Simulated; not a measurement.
# TiCo3: a line through a two-coordinate scan

One line of a two-coordinate grid on TiCo3 (Pm-3m, No. 221; 4 atoms in the cell): volume per atom is varied, at total spin moment of the cell, held fixed = 4.56 μB.

Method: DFT PBEsol, scalar-relativistic, plane waves, PAW.

56 further runs of the same task are left out: 1 that didn't finish, 55 set aside as unsound or not needed.

### Step 1. The system as given

It takes space group Pm-3m (No. 221, cubic). The conventional cell has a = 3.528 Å, b = 3.528 Å, c = 3.528 Å, α = 90.00°, β = 90.00°, γ = 90.00°. Ti (site symmetry m-3m) has 12 Co at 2.49 Å as nearest neighbours. Co (site symmetry 4/mmm) is surrounded by 4 Ti at 2.49 Å and 8 Co at 2.49 Å.

As a file:

```
CELL_PARAMETERS angstrom
3.52803 0.00000 0.00000
0.00000 3.52803 0.00000
0.00000 0.00000 3.52803
ATOMIC_POSITIONS crystal
Ti 0.00000 0.00000 0.00000
Co 0.00000 0.50000 0.50000
Co 0.50000 0.00000 0.50000
Co 0.50000 0.50000 0.00000
```

It is the result of an earlier relaxation at this level (volume 10.98 Å³/atom; gap on the mesh: none (metal), site moments up to 0.3 μB).

### Step 2. Plan of the line

The energy is mapped over volume and a fixed ferromagnetic moment.

- volume per atom: 9 values from 8.23 to 13.72 Å³
- total spin moment of the cell, held fixed: 11 values from 0.00 to 7.60 μB

Nothing else is relaxed (shape and fractional coordinates fixed). Points are written as (first, second).

### Step 3. Point (8.23 Å³, 4.56 μB)

input.yaml reads:

```yaml
crystal:
  lattice:
    - [3.2054594305, 0.0, 0.0]
    - [0.0, 3.2054594305, 0.0]
    - [0.0, 0.0, 3.2054594305]
  atoms:
    - { symbol: Ti, position: [0.0, 0.0, 0.0], spin: 0.6 }
    - { symbol: Co, position: [0.0, 0.5, 0.5], spin: 1.32 }
    - { symbol: Co, position: [0.5, 0.0, 0.5], spin: 1.32 }
    - { symbol: Co, position: [0.5, 0.5, 0.0], spin: 1.32 }
basis:
  ecutwfc: 520.0
kpoints:
  mp_grid: { grid: [12, 12, 12] }
hamiltonian:
  xc: pbesol
scf:
  occupations: { method: gaussian, width: 0.15 }
  lower_state_search: "off"
output:
  forces: true
  stress: true
  eigenvalues: true
  populations: true
magnetization:
  spin_polarized: true
  initial_magnetization: 4.56
  spin_locking: { lock_magnetization: hard }
```

On the command line:

```console
$ dft run input.yaml --threads 4 --pin off --max-ram 8192MiB --backend cpu --events-out ev --progress --plain --runs-dir out
```

Standard output (excerpt; [...] marks lines left out):

```text
Warning: output.stress: scf.convergence.dr2_threshold = 1e-7 eV (the SCF's general default) is looser than the 4e-10 eV advised for a printed stress (1e-10 eV for each atom of the cell: 4). What an SCF threshold leaves in a stress goes as its square root, and in the free energy as the [...]
Warning: RAYON_NUM_THREADS=4 ignored (pool sized by the plan → 4); use --threads N
[...]
Pseudopotentials: kind: paw
Pseudopotential: Ti, paw, valence charge 12, recommended cutoff 420 eV (normal), Ti.paw
Pseudopotential: Co, paw, valence charge 17, recommended cutoff 420 eV (normal), Co.paw
Functional definition: PBEsol
[...]
Crystal: 4 atoms, lattice volume = 32.936 Å³
Basis set: ecut = 520 eV, 895 PW (Γ), exchange–correlation on 48×48×48 points (8 copies of the dense FFT grid, shifted against one another)
Bands: 41, of which v1, the nominal top of the filled ones, is band 32 counted from 1 (31 counted from 0)
Symmetry: 48 space group operations
Space group: Pm-3m (ITA 221), of the structure as read, at distance tolerance 3.2e-5 Å
Magnetic group: BNS 221.92 (UNI 1594), of the structure as read, at distance tolerance 3.2e-5 Å
k-points: 84 of 1728
[...]
Starting moments: Σ|m| = 4.56 μB on 4 of 4 sites
[...]
SCF iter   1: F=—  HF=-17748.503163 eV  |F-HF|=—  |Δ(HF+E_count)|=         —  Δρ=7.99e-2 (↑4.02e-2 ↓7.99e-2)  dr2=2.10e0  dr2_m=3.43e-1  M=4.560 μB ∫|m|=4.560 μB  β_m=0.30  ethr=3.10e-3  ⟨swp⟩=5.2  Hψ=22025  notcnv=0
[...]
spin=Collinear: Kerker preconditioning applied to the charge; magnetization (m = ρ↑ − ρ↓) channel mixes plain (no charge-response kernel on spin).
[...]
SCF iter  11: F=-17748.178190 eV  HF=-17748.178190 eV  |F-HF|=1.39e-9  |Δ(HF+E_count)|=   1.45e-8  Δρ=1.19e-6 (↑1.06e-6 ↓1.19e-6)  dr2=1.30e-9  dr2_m=9.29e-11  M=4.560 μB ∫|m|=4.564 μB  ethr=1.59e-10  ⟨swp⟩=3.3  Hψ=16361  notcnv=0
[...]
SCF converged after 11 iterations
Stability checked in part: among states of this total moment the steps that led to this state did not find it unstable. No probe was made; neither looks for a lower state of another moment (fixed_total_moment; see scf.lower_state_search)
Magnetization: 4.5600 μB (33.7800 up, 29.2200 down)
Absolute magnetization: 4.5636 μB (∫|ρ↑−ρ↓|, with the PAW one-centre terms)
Spin contamination: 0.0233 ħ² per cell (⟨S²⟩ above its minimum at these occupations)
Per-site moments (μB) at R_I (Å): [(0.336329411148331, 0.934973366301529), (1.3043648985980683, 0.934973366301529), (1.3043648985980678, 0.934973366301529), (1.3043648985980671, 0.934973366301529)]
Free energy (F): -17748.178190 eV
[...]
E sigma→0 (E₀):  -17748.144011 eV
Entropy (-TS):   -0.068357 eV (-17.089 meV/atom)
Fermi energy:    27.308746 (↑ 28.573907, ↓ 26.043586) eV
[...]
--- Forces (eV/Å), atoms counted from 1 ---
  atom   1  Ti    -0.00000000     0.00000000     0.00000000
  atom   2  Co     0.00000000    -0.00000000    -0.00000000
  atom   3  Co     0.00000000    -0.00000000    -0.00000000
  atom   4  Co     0.00000000     0.00000000    -0.00000000
[...]
--- Stress (GPa, compression-positive) ---
      152.762768      -0.000000       0.000000
       -0.000000     152.762768       0.000000
        0.000000       0.000000     152.762768
  P = ⅓ Tr σ = 152.7628 GPa (1527.628 kbar)
--- Band table (eV; the first three rows and the last of 168) ---
[...]
--- Löwdin populations: 4 sites ---
  site symbol       q [e]    m [muB]
     0     Ti     12.1805     0.6015
     1     Co     16.7211     1.2900
     2     Co     16.7211     1.2900
     3     Co     16.7211     1.2900
  spilling = 0.010417 (of n_electrons = 63.000000)
```

It took 5 s on 4 threads of Arm Neoverse V2, shared host; peak memory 0.52 GiB.

### Step 4. The run at (8.92 Å³, 4.56 μB)

input.yaml, as its differences from that of step 3:

```diff
@@ -2,5 +2,5 @@
   lattice:
-    - [3.2054594305, 0.0, 0.0]
-    - [0.0, 3.2054594305, 0.0]
-    - [0.0, 0.0, 3.2054594305]
+    - [3.2921146286, 0.0, 0.0]
+    - [0.0, 3.2921146286, 0.0]
+    - [0.0, 0.0, 3.2921146286]
   atoms:
```

On the command line:

```console
$ dft run input.yaml --threads 4 --pin off --max-ram 8192MiB --backend cpu --events-out ev --progress --plain --runs-dir out
```

Standard output (excerpt; [...] marks lines left out):

```text
[...]
SCF converged after 11 iterations
Stability checked in part: among states of this total moment the steps that led to this state did not find it unstable. No probe was made; neither looks for a lower state of another moment (fixed_total_moment; see scf.lower_state_search)
Magnetization: 4.5600 μB (33.7800 up, 29.2200 down)
Absolute magnetization: 4.5651 μB (∫|ρ↑−ρ↓|, with the PAW one-centre terms)
Spin contamination: 0.0322 ħ² per cell (⟨S²⟩ above its minimum at these occupations)
Per-site moments (μB) at R_I (Å): [(0.27545163068276407, 0.960249088559678), (1.3425600661854464, 0.960249088559678), (1.342560066185446, 0.960249088559678), (1.342560066185446, 0.960249088559678)]
Free energy (F): -17750.309080 eV
[...]
E sigma→0 (E₀):  -17750.271254 eV
Entropy (-TS):   -0.075653 eV (-18.913 meV/atom)
Fermi energy:    24.968440 (↑ 26.080474, ↓ 23.856405) eV
[...]
--- Forces (eV/Å), atoms counted from 1 ---
  atom   1  Ti    -0.00000000    -0.00000000    -0.00000000
  atom   2  Co     0.00000000     0.00000000     0.00000000
  atom   3  Co     0.00000000    -0.00000000     0.00000000
  atom   4  Co     0.00000000    -0.00000000     0.00000000
[...]
--- Stress (GPa, compression-positive) ---
       99.203644      -0.000000       0.000000
        0.000000      99.203644       0.000000
        0.000000       0.000000      99.203644
  P = ⅓ Tr σ = 99.2036 GPa (992.036 kbar)
--- Band table (eV; the first three rows and the last of 168) ---
[...]
--- Löwdin populations: 4 sites ---
  site symbol       q [e]    m [muB]
     0     Ti     12.1155     0.4934
     1     Co     16.7270     1.3273
     2     Co     16.7270     1.3273
     3     Co     16.7270     1.3273
  spilling = 0.011168 (of n_electrons = 63.000000)
```

It took 6.3 s on 4 threads of Arm Neoverse V2, shared host; peak memory 0.54 GiB.

### Step 5. The run at (9.61 Å³, 4.56 μB)

input.yaml, as its differences from that of step 4:

```diff
@@ -2,5 +2,5 @@
   lattice:
-    - [3.2921146286, 0.0, 0.0]
-    - [0.0, 3.2921146286, 0.0]
-    - [0.0, 0.0, 3.2921146286]
+    - [3.3744333754, 0.0, 0.0]
+    - [0.0, 3.3744333754, 0.0]
+    - [0.0, 0.0, 3.3744333754]
   atoms:
```

On the command line:

```console
$ dft run input.yaml --threads 4 --pin off --max-ram 8192MiB --backend cpu --events-out ev --progress --plain --runs-dir out
```

Standard output (excerpt; [...] marks lines left out):

```text
[...]
SCF converged after 11 iterations
Stability checked in part: among states of this total moment the steps that led to this state did not find it unstable. No probe was made; neither looks for a lower state of another moment (fixed_total_moment; see scf.lower_state_search)
Magnetization: 4.5600 μB (33.7800 up, 29.2200 down)
Absolute magnetization: 4.5661 μB (∫|ρ↑−ρ↓|, with the PAW one-centre terms)
Spin contamination: 0.0440 ħ² per cell (⟨S²⟩ above its minimum at these occupations)
Per-site moments (μB) at R_I (Å): [(0.21032272445190603, 0.9842599479931149), (1.3824373891373662, 0.9842599479931149), (1.3824373891373665, 0.9842599479931149), (1.3824373891373656, 0.9842599479931149)]
Free energy (F): -17751.664656 eV
[...]
E sigma→0 (E₀):  -17751.623346 eV
Entropy (-TS):   -0.082620 eV (-20.655 meV/atom)
Fermi energy:    22.946207 (↑ 23.921079, ↓ 21.971336) eV
[...]
--- Forces (eV/Å), atoms counted from 1 ---
  atom   1  Ti    -0.00000000    -0.00000000     0.00000000
  atom   2  Co     0.00000000    -0.00000000    -0.00000000
  atom   3  Co     0.00000000    -0.00000000    -0.00000000
  atom   4  Co     0.00000000    -0.00000000     0.00000000
[...]
--- Stress (GPa, compression-positive) ---
       61.228742       0.000000       0.000000
       -0.000000      61.228742       0.000000
        0.000000       0.000000      61.228742
  P = ⅓ Tr σ = 61.2287 GPa (612.287 kbar)
--- Band table (eV; the first three rows and the last of 168) ---
[...]
--- Löwdin populations: 4 sites ---
  site symbol       q [e]    m [muB]
     0     Ti     12.0580     0.3816
     1     Co     16.7320     1.3677
     2     Co     16.7320     1.3677
     3     Co     16.7320     1.3677
  spilling = 0.011840 (of n_electrons = 63.000000)
```

It took 7 s on 4 threads of Arm Neoverse V2, shared host; peak memory 0.55 GiB.

### Step 6. Point (10.29 Å³, 4.56 μB)

input.yaml, as its differences from that of step 5:

```diff
@@ -2,5 +2,5 @@
   lattice:
-    - [3.3744333754, 0.0, 0.0]
-    - [0.0, 3.3744333754, 0.0]
-    - [0.0, 0.0, 3.3744333754]
+    - [3.4529205823, 0.0, 0.0]
+    - [0.0, 3.4529205823, 0.0]
+    - [0.0, 0.0, 3.4529205823]
   atoms:
```

On the command line:

```console
$ dft run input.yaml --threads 4 --pin off --max-ram 8192MiB --backend cpu --events-out ev --progress --plain --runs-dir out
```

Standard output (excerpt; [...] marks lines left out):

```text
Warning: output.stress: scf.convergence.dr2_threshold = 1e-7 eV (the SCF's general default) is looser than the 4e-10 eV advised for a printed stress (1e-10 eV for each atom of the cell: 4). What an SCF threshold leaves in a stress goes as its square root, and in the free energy as the [...]
Warning: RAYON_NUM_THREADS=4 ignored (pool sized by the plan → 4); use --threads N
[...]
[... 4 set-up lines as earlier in the session ...]
[...]
Crystal: 4 atoms, lattice volume = 41.168 Å³
Basis set: ecut = 520 eV, 1141 PW (Γ), exchange–correlation on 54×54×54 points (8 copies of the dense FFT grid, shifted against one another)
Bands: 41, of which v1, the nominal top of the filled ones, is band 32 counted from 1 (31 counted from 0)
[... 1 set-up line as earlier in the session ...]
Space group: Pm-3m (ITA 221), of the structure as read, at distance tolerance 3.5e-5 Å
[...]
Per-site moments (μB) at R_I (Å): [(0.13781037590931353, 1.0071532179402096), (1.424924304070813, 1.0071532179402096), (1.4249243040708122, 1.0071532179402096), (1.4249243040708135, 1.0071532179402096)]
Free energy (F): -17752.467748 eV
[...]
E sigma→0 (E₀):  -17752.422964 eV
Entropy (-TS):   -0.089568 eV (-22.392 meV/atom)
Fermi energy:    21.183301 (↑ 22.034411, ↓ 20.332191) eV
[...]
--- Forces (eV/Å), atoms counted from 1 ---
  atom   1  Ti     0.00000000    -0.00000000    -0.00000000
  atom   2  Co     0.00000000     0.00000000     0.00000000
  atom   3  Co     0.00000000    -0.00000000     0.00000000
  atom   4  Co     0.00000000    -0.00000000    -0.00000000
[...]
--- Stress (GPa, compression-positive) ---
       34.053252       0.000000       0.000000
        0.000000      34.053252       0.000000
        0.000000       0.000000      34.053252
  P = ⅓ Tr σ = 34.0533 GPa (340.533 kbar)
--- Band table (eV; the first three rows and the last of 168) ---
[...]
--- Löwdin populations: 4 sites ---
  site symbol       q [e]    m [muB]
     0     Ti     12.0069     0.2620
     1     Co     16.7369     1.4123
     2     Co     16.7369     1.4123
     3     Co     16.7369     1.4123
  spilling = 0.012418 (of n_electrons = 63.000000)
```

Run time: 6.7 s. Hardware: 4 threads of Arm Neoverse V2, shared host; peak memory 0.57 GiB.

### Step 7. Point (10.98 Å³, 4.56 μB)

input.yaml, as its differences from that of step 6:

```diff
@@ -2,5 +2,5 @@
   lattice:
-    - [3.4529205823, 0.0, 0.0]
-    - [0.0, 3.4529205823, 0.0]
-    - [0.0, 0.0, 3.4529205823]
+    - [3.5280257688, 0.0, 0.0]
+    - [0.0, 3.5280257688, 0.0]
+    - [0.0, 0.0, 3.5280257688]
   atoms:
```

On the command line:

```console
$ dft run input.yaml --threads 4 --pin off --max-ram 8192MiB --backend cpu --events-out ev --progress --plain --runs-dir out
```

Standard output (excerpt; [...] marks lines left out):

```text
Warning: output.stress: scf.convergence.dr2_threshold = 1e-7 eV (the SCF's general default) is looser than the 4e-10 eV advised for a printed stress (1e-10 eV for each atom of the cell: 4). What an SCF threshold leaves in a stress goes as its square root, and in the free energy as the [...]
Warning: RAYON_NUM_THREADS=4 ignored (pool sized by the plan → 4); use --threads N
[...]
[... 4 set-up lines as earlier in the session ...]
[...]
Crystal: 4 atoms, lattice volume = 43.913 Å³
Basis set: ecut = 520 eV, 1213 PW (Γ), exchange–correlation on 54×54×54 points (8 copies of the dense FFT grid, shifted against one another)
Bands: 41, of which v1, the nominal top of the filled ones, is band 32 counted from 1 (31 counted from 0)
[... 2 set-up lines as earlier in the session ...]
[...]
Per-site moments (μB) at R_I (Å): [(0.053674346745050484, 1.0290600149442373), (1.4719803895457328, 1.0290600149442373), (1.4719803895457324, 1.0290600149442373), (1.4719803895457317, 1.0290600149442373)]
Free energy (F): -17752.874667 eV
[...]
E sigma→0 (E₀):  -17752.826783 eV
Entropy (-TS):   -0.095769 eV (-23.942 meV/atom)
Fermi energy:    19.632798 (↑ 20.372898, ↓ 18.892699) eV
[...]
--- Forces (eV/Å), atoms counted from 1 ---
  atom   1  Ti    -0.00000000     0.00000000     0.00000000
  atom   2  Co     0.00000000     0.00000000     0.00000000
  atom   3  Co    -0.00000000    -0.00000000     0.00000000
  atom   4  Co    -0.00000000    -0.00000000     0.00000000
[...]
--- Stress (GPa, compression-positive) ---
       14.514545       0.000000       0.000000
        0.000000      14.514545       0.000000
       -0.000000       0.000000      14.514545
  P = ⅓ Tr σ = 14.5145 GPa (145.145 kbar)
--- Band table (eV; the first three rows and the last of 168) ---
[...]
--- Löwdin populations: 4 sites ---
  site symbol       q [e]    m [muB]
     0     Ti     11.9618     0.1284
     1     Co     16.7416     1.4631
     2     Co     16.7416     1.4631
     3     Co     16.7416     1.4631
  spilling = 0.012909 (of n_electrons = 63.000000)
```

Run time: 9.7 s. Hardware: 4 threads of Arm Neoverse V2, shared host; peak memory 0.59 GiB.

### Step 8. Grid point (11.66 Å³, 4.56 μB)

input.yaml, as its differences from that of step 7:

```diff
@@ -2,5 +2,5 @@
   lattice:
-    - [3.5280257688, 0.0, 0.0]
-    - [0.0, 3.5280257688, 0.0]
-    - [0.0, 0.0, 3.5280257688]
+    - [3.6, 0.0, 0.0]
+    - [0.0, 3.6, 0.0]
+    - [0.0, 0.0, 3.6]
   atoms:
```

On the command line:

```console
$ dft run input.yaml --threads 4 --pin off --max-ram 8192MiB --backend cpu --events-out ev --progress --plain --runs-dir out
```

Standard output (excerpt; [...] marks lines left out):

```text
[...]
SCF converged after 12 iterations
Stability checked in part: among states of this total moment the steps that led to this state did not find it unstable. No probe was made; neither looks for a lower state of another moment (fixed_total_moment; see scf.lower_state_search)
Magnetization: 4.5600 μB (33.7800 up, 29.2200 down)
Absolute magnetization: 4.7105 μB (∫|ρ↑−ρ↓|, with the PAW one-centre terms)
Spin contamination: 0.1123 ħ² per cell (⟨S²⟩ above its minimum at these occupations)
Per-site moments (μB) at R_I (Å): [(-0.042439750586373746, 1.050053570062023), (1.5238804933646821, 1.050053570062023), (1.523880493364682, 1.050053570062023), (1.5238804933646832, 1.050053570062023)]
Free energy (F): -17752.996251 eV
[...]
E sigma→0 (E₀):  -17752.946696 eV
Entropy (-TS):   -0.099111 eV (-24.778 meV/atom)
Fermi energy:    18.261361 (↑ 18.903434, ↓ 17.619288) eV
[...]
--- Forces (eV/Å), atoms counted from 1 ---
  atom   1  Ti    -0.00000000     0.00000000     0.00000000
  atom   2  Co     0.00000000    -0.00000000     0.00000000
  atom   3  Co     0.00000000    -0.00000000     0.00000000
  atom   4  Co     0.00000000    -0.00000000     0.00000000
[...]
--- Stress (GPa, compression-positive) ---
        0.453303      -0.000000      -0.000000
       -0.000000       0.453303       0.000000
        0.000000       0.000000       0.453303
  P = ⅓ Tr σ = 0.4533 GPa (4.533 kbar)
--- Band table (eV; the first three rows and the last of 168) ---
[...]
--- Löwdin populations: 4 sites ---
  site symbol       q [e]    m [muB]
     0     Ti     11.9225    -0.0192
     1     Co     16.7459     1.5202
     2     Co     16.7459     1.5202
     3     Co     16.7459     1.5202
  spilling = 0.013330 (of n_electrons = 63.000000)
```

Wall time 8.2 s (4 threads of Arm Neoverse V2, shared host); peak memory 0.6 GiB.

### Step 9. Point (12.35 Å³, 4.56 μB)

input.yaml, as its differences from that of step 8:

```diff
@@ -2,5 +2,5 @@
   lattice:
-    - [3.6, 0.0, 0.0]
-    - [0.0, 3.6, 0.0]
-    - [0.0, 0.0, 3.6]
+    - [3.669335064, 0.0, 0.0]
+    - [0.0, 3.669335064, 0.0]
+    - [0.0, 0.0, 3.669335064]
   atoms:
```

On the command line:

```console
$ dft run input.yaml --threads 4 --pin off --max-ram 8192MiB --backend cpu --events-out ev --progress --plain --runs-dir out
```

Standard output (excerpt; [...] marks lines left out):

```text
[...]
SCF converged after 12 iterations
Stability checked in part: among states of this total moment the steps that led to this state did not find it unstable. No probe was made; neither looks for a lower state of another moment (fixed_total_moment; see scf.lower_state_search)
Magnetization: 4.5600 μB (33.7800 up, 29.2200 down)
Absolute magnetization: 4.9719 μB (∫|ρ↑−ρ↓|, with the PAW one-centre terms)
Spin contamination: 0.1524 ħ² per cell (⟨S²⟩ above its minimum at these occupations)
Per-site moments (μB) at R_I (Å): [(-0.14465625532644372, 1.0702773288074894), (1.5775664455558462, 1.0702773288074894), (1.5775664455558462, 1.0702773288074894), (1.5775664455558451, 1.0702773288074894)]
Free energy (F): -17752.912014 eV
[...]
E sigma→0 (E₀):  -17752.863030 eV
Entropy (-TS):   -0.097969 eV (-24.492 meV/atom)
Fermi energy:    17.038893 (↑ 17.595139, ↓ 16.482647) eV
[...]
--- Forces (eV/Å), atoms counted from 1 ---
  atom   1  Ti    -0.00000000     0.00000000    -0.00000000
  atom   2  Co     0.00000000    -0.00000000     0.00000000
  atom   3  Co    -0.00000000    -0.00000000     0.00000000
  atom   4  Co     0.00000000    -0.00000000    -0.00000000
[...]
--- Stress (GPa, compression-positive) ---
       -9.729397       0.000000       0.000000
        0.000000      -9.729397      -0.000000
        0.000000       0.000000      -9.729397
  P = ⅓ Tr σ = -9.7294 GPa (-97.294 kbar)
--- Band table (eV; the first three rows and the last of 168) ---
[...]
--- Löwdin populations: 4 sites ---
  site symbol       q [e]    m [muB]
     0     Ti     11.8884    -0.1709
     1     Co     16.7498     1.5794
     2     Co     16.7498     1.5794
     3     Co     16.7498     1.5794
  spilling = 0.013686 (of n_electrons = 63.000000)
```

Run time: 8.2 s. Hardware: 4 threads of Arm Neoverse V2, shared host; peak memory 0.62 GiB.

(Part 1 of 2 ends here.)
